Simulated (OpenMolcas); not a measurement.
# Ne²⁺: CASSCF and CASPT2 terms and fine-structure levels, part 2 of 2

Aim: the low terms and levels of Ne²⁺, with their order and spacing, then second-order correlation under several settings.

OpenMolcas 26.06; ANO-L-VQZP, non-relativistic, active space 4 electrons in 3 orbitals (2p), orbitals: per spin and parity. The steps go on from the part before.

### Step 8. CASPT2: IPEA 0.4 (closed shells correlated: 1s 2s)

Input file a.inp:

```
>>> COPY JOB001 $Project.JobIph
&CASPT2
Multistate=3 1 2 3
Frozen=0 0
IPEA=0.4
MaxIter=60
WThr=0.0 0.3 0.05
PrWF=0.5
NoMix
>>> COPY JOB002 $Project.JobIph
&CASPT2
Multistate=6 1 2 3 4 5 6
Frozen=0 0
IPEA=0.4
MaxIter=60
WThr=0.0 0.3 0.05
PrWF=0.5
NoMix
```

What it wrote:

```text
Orbital specifications:
      -----------------------

      Symmetry species                           1   2
                                                ag  au
      Frozen orbitals                            0   0
      Inactive orbitals                          2   0
      Active orbitals                            0   3
      Secondary orbitals                        18  23
      Deleted orbitals                           0   0
      Number of basis functions                 20  26
Type of calculation                        MS-CASPT2
      Fock operator                              state-specific
      IPEA shift                                 0.40
      Real shift                                 0.00
      Imaginary shift                            0.00
      The input orbitals will be transformed to quasi-canonical
Reference energy:        -126.3687772682
      E2 (Non-variational):      -0.1880766165
      E2 (Variational):          -0.1880765710
      Total energy:            -126.5568538392
      Residual norm:              0.0000008571
      Reference weight:           0.98241
      Contributions to the CASPT2 correlation energy
      Active & Virtual Only:         -0.0768715674
      One Inactive Excited:          -0.0906885205
      Two Inactive Excited:          -0.0205165286
Reference energy:        -126.3687772682
      E2 (Non-variational):      -0.1880766165
      E2 (Variational):          -0.1880765710
      Total energy:            -126.5568538392
      Residual norm:              0.0000008571
      Reference weight:           0.98241
      Contributions to the CASPT2 correlation energy
      Active & Virtual Only:         -0.0768715674
      One Inactive Excited:          -0.0906885205
      Two Inactive Excited:          -0.0205165286
::    CASPT2 Root  1     Total energy:   -126.55685384
::    CASPT2 Root  2     Total energy:   -126.55685384
::    CASPT2 Root  3     Total energy:   -126.55685384
::    MS-CASPT2 Root  1     Total energy:   -126.55685384
::    MS-CASPT2 Root  2     Total energy:   -126.55685384
::    MS-CASPT2 Root  3     Total energy:   -126.55685384
Orbital specifications:
      -----------------------

      Symmetry species                           1   2
                                                ag  au
      Frozen orbitals                            0   0
      Inactive orbitals                          2   0
      Active orbitals                            0   3
      Secondary orbitals                        18  23
      Deleted orbitals                           0   0
      Number of basis functions                 20  26
Type of calculation                        MS-CASPT2
      Fock operator                              state-specific
      IPEA shift                                 0.40
      Real shift                                 0.00
      Imaginary shift                            0.00
      The input orbitals will be transformed to quasi-canonical
Reference energy:        -126.2432632077
      E2 (Non-variational):      -0.1967976755
      E2 (Variational):          -0.1967976533
      Total energy:            -126.4400608610
      Residual norm:              0.0000004124
      Reference weight:           0.98156
      Contributions to the CASPT2 correlation energy
      Active & Virtual Only:         -0.0840089576
      One Inactive Excited:          -0.0921635899
      Two Inactive Excited:          -0.0206251279
Reference energy:        -126.2432632077
      E2 (Non-variational):      -0.1967976702
      E2 (Variational):          -0.1967976481
      Total energy:            -126.4400608558
      Residual norm:              0.0000004124
      Reference weight:           0.98156
      Contributions to the CASPT2 correlation energy
      Active & Virtual Only:         -0.0840089524
      One Inactive Excited:          -0.0921635900
      Two Inactive Excited:          -0.0206251279
::    CASPT2 Root  1     Total energy:   -126.44006086
::    CASPT2 Root  2     Total energy:   -126.44006086
::    CASPT2 Root  3     Total energy:   -126.43986358
::    CASPT2 Root  4     Total energy:   -126.44005430
::    CASPT2 Root  5     Total energy:   -126.43959488
::    CASPT2 Root  6     Total energy:   -126.29194813
::    MS-CASPT2 Root  1     Total energy:   -126.44043477
::    MS-CASPT2 Root  2     Total energy:   -126.44006086
::    MS-CASPT2 Root  3     Total energy:   -126.44006086
::    MS-CASPT2 Root  4     Total energy:   -126.43965021
::    MS-CASPT2 Root  5     Total energy:   -126.43946327
::    MS-CASPT2 Root  6     Total energy:   -126.29191263
```

This run took 0.98 s in all on 1 thread of Arm Neoverse V1, shared host.

SS-CASPT2: lowest energy less the reference's lowest, -0.1881 hartree; reference weights 0.966 to 0.982. These are the single-state energies of the run (the lines without MS-).

The roots that group into whole terms:

```tsv
configuration	term	E (cm⁻¹)	spread (cm-1)
2s² 2p⁴	³P	0.0	0
2s² 2p⁴	¹D	25660	102
2s² 2p⁴	¹S	58140	0
```

Fine-structure levels, from the RASSI matrix with the averaged CASPT2 term energies on its diagonal:

```json
{"Configuration": "2s² 2p⁴", "Term": "³P", "J": "2", "E (cm⁻¹)": "0.0", "g": "1.501", "Leading %": "100"}
{"Configuration": "2s² 2p⁴", "Term": "³P", "J": "1", "E (cm⁻¹)": "610", "g": "1.501", "Leading %": "100"}
{"Configuration": "2s² 2p⁴", "Term": "³P", "J": "0", "E (cm⁻¹)": "899", "g": "", "Leading %": "100"}
{"Configuration": "2s² 2p⁴", "Term": "¹D", "J": "2", "E (cm⁻¹)": "25980", "g": "1.000", "Leading %": "100"}
{"Configuration": "2s² 2p⁴", "Term": "¹S", "J": "0", "E (cm⁻¹)": "58460", "g": "", "Leading %": "100"}
```

### Step 9. The methods side by side

A. CASSCF
B. SS-CASPT2, IPEA 0.4, imaginary shift 0.2 (closed shells correlated: 1s 2s)
C. XMS-CASPT2, IPEA 0.15, real shift 0.4 (closed shells correlated: 1s 2s)
D. SS-CASPT2, IPEA 0.4 (closed shells correlated: 1s 2s)

Energies in cm⁻¹ above each method's lowest level; measured values from Moore, Atomic Energy Levels, vol. I, NSRDS-NBS 35 (1971 reprint of NBS Circular 467, 1949).

```tsv
level	A	B	C	D	measured
2s² 2p⁴ ³P₂	0.0	0.0	0.0	0.0	0.0
2s² 2p⁴ ³P₁	610	610	610	610	650
2s² 2p⁴ ³P₀	901	899	899	899	927
2s² 2p⁴ ¹D₂	27862	25980	26130	25980	25841
2s² 2p⁴ ¹S₀	68951	58460	59640	58460	55747
```

Mean absolute deviation from the 4 measured excited levels that all methods hold: A 3800 cm⁻¹, B 730 cm⁻¹, C 1100 cm⁻¹, D 730 cm⁻¹.

### Step 10. Summary of results

The summary covers parts 1 to 2.

| quantity | value |
| --- | --- |
| method | SS-CASPT2, IPEA 0.4, imaginary shift 0.2 (closed shells correlated: 1s 2s) |
| lowest level | 2s² 2p⁴ ³P₂, 100 % of that term, g = 1.501 |
| ground level listed by NIST | 3P2 |
| first excited level | 2s² 2p⁴ ³P₁ at 610 cm⁻¹ |
| lowest level of another term | 2s² 2p⁴ ¹D₂ at 25980 cm⁻¹ |
| spin-orbit lowering of the lowest level | 309 cm⁻¹ |
| strongest of the lines computed, by gA (one parity, so forbidden lines), at SS-CASPT2 energies | 2s² 2p⁴ ¹S₀ → 2s² 2p⁴ ¹D₂, 307.8 nm, A = 4.47e+00 s⁻¹ |

Cost and accuracy by method:

```tsv
method	time of its own steps	time with the reference	mean absolute difference from the measured levels (cm-1)
A. CASSCF	2.7 s	2.7 s	3800
B. SS-CASPT2, IPEA 0.4, imaginary shift 0.2, +1s 2s	0.93 s	3.6 s	730
C. XMS-CASPT2, IPEA 0.15, real shift 0.4, +1s 2s	0.88 s	3.6 s	1100
D. SS-CASPT2, IPEA 0.4, +1s 2s	0.98 s	3.7 s	730
```

Times are of one thread on a shared host.

The multiplet ³P is inverted; its intervals divided by the larger J differ by 5 % of their mean, where Landé's rule for pure LS coupling makes them equal. Second-order correlation (method B) scales the levels of the lowest configuration above 5000 cm⁻¹ by 0.85 to 0.93. Method D lies closest to the measured levels (730 cm⁻¹ on average, level with B) and A farthest (3800). Only the configurations of the active space and the roots asked for are present. CASPT2 does not keep the components of a term degenerate, and the means are used. With the s shell closed, the highest p terms come out too high. Levels of other configurations are missing from the list.
